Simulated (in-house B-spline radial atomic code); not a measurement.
# Se: highest level by several methods

Aim: see how far minus the highest orbital energy of Se stands from its tabulated ionisation energy, method by method.

The numbers are computed with in-house B-spline radial atomic code version 1 (scalar-relativistic (X2C), several functionals, spin-polarised; spherical all-electron atom at the radial basis limit), except any that are marked as measured or tabulated.

## Step 1: The system

* element: selenium (Z = 34)
* charge: 0
* electrons: 34
* configuration: [Ar] 3d10 4s2 4p4
* nucleus: Fermi, rms radius 4.140 fm

Outer shells as boxes (Hund's rule):

[Ar] 3d10 4s2 4p4
```
[Ar] core
3d [↑↓][↑↓][↑↓][↑↓][↑↓]
4s [↑↓]
4p [↑↓][↑ ][↑ ]
```

Where spins are not typed, each open shell is filled with up spins first.

## Step 2: SCAN, a meta-GGA

Input settings:

```ini
Z = 34
electrons = 34.0
configuration = [Ar] 3d10 4s2 4p4
hamiltonian = x2c
method = scan,scan
spin_polarised = True
nucleus = fermi
rms_radius = 4.14
mass_number = 80
atomic_mass = 79.916521761
speed_of_light = 137.035999084
```

## Step 3: revTPSS, a meta-GGA

Changes to the settings of step 2:

```diff
@@ -4,3 +4,3 @@
 hamiltonian = x2c
-method = scan,scan
+method = revtpss,revtpss
 spin_polarised = True
```

## Step 4: PBE, a GGA

Changes to the settings of step 3:

```diff
@@ -4,3 +4,3 @@
 hamiltonian = x2c
-method = revtpss,revtpss
+method = pbe,pbe
 spin_polarised = True
```

## Step 5: BLYP, a GGA

Changes to the settings of step 4:

```diff
@@ -4,3 +4,3 @@
 hamiltonian = x2c
-method = pbe,pbe
+method = b88,lyp
 spin_polarised = True
```

## Step 6: LDA (PW92)

Changes to the settings of step 5:

```diff
@@ -4,3 +4,3 @@
 hamiltonian = x2c
-method = b88,lyp
+method = lda,pw
 spin_polarised = True
```

## Step 7: Hartree-Fock

Changes to the settings of step 6:

```diff
@@ -4,3 +4,3 @@
 hamiltonian = x2c
-method = lda,pw
+method = hf
 spin_polarised = True
```

The tabulated ionisation energy is 9.75237 ± 6e-06 eV (measured; NIST Atomic Spectra Database). What does each method give, and which comes nearest?

**Answer**, as computed:

| method | rung | total energy (hartree) | −ε highest (eV) | −ε less tabulated (eV) |
| --- | --- | --- | --- | --- |
| LDA (PW92) | LDA | -2426.3166 | 5.900 (4p down) | -3.852 |
| PBE | GGA | -2429.5685 | 5.604 (4p down) | -4.148 |
| BLYP | GGA | -2429.9942 | 5.603 (4p down) | -4.150 |
| SCAN | meta-GGA | -2430.0803 | 5.566 (4p down) | -4.186 |
| revTPSS | meta-GGA | -2429.2388 | 5.572 (4p down) | -4.180 |
| Hartree-Fock | Hartree-Fock | -2428.1429 | 9.091 (4p down) | -0.662 |

What this shows: Against the tabulated ionisation energy, 9.75237 ± 6e-06 eV (measured; NIST Atomic Spectra Database), the best here is Hartree-Fock (-0.662 eV) and the worst SCAN (-4.186 eV, or 43 %). Mean absolute error by rung (exchange-only levels left out): LDA 3.85 eV, GGA 4.15 eV, meta-GGA 4.18 eV, Hartree-Fock 0.66 eV. Relativistic terms that these runs lack can be as large as the gaps between close methods, so the nearest may be so by luck. PBE is off by -4.148 eV. Spin-orbit coupling is left out. Open shells are averaged (over orientations, and over spins where the run is restricted), while tables refer to the lowest levels. The semilocal levels all lie too high, since self-interaction spoils the long-range potential; for them −ε is no ionisation energy.

Members of this set that are not shown: 4 used exact exchange with fractional occupations of an open shell, which is unsound here.

**Sources of the measured values.**

From NIST Atomic Spectra Database: ionisation energy of Se 9.75237 eV.

Run times: 6 timed runs behind this needed 0.14 to 0.59 s of wall time each (median 0.24 s), on one thread (processor not recorded).
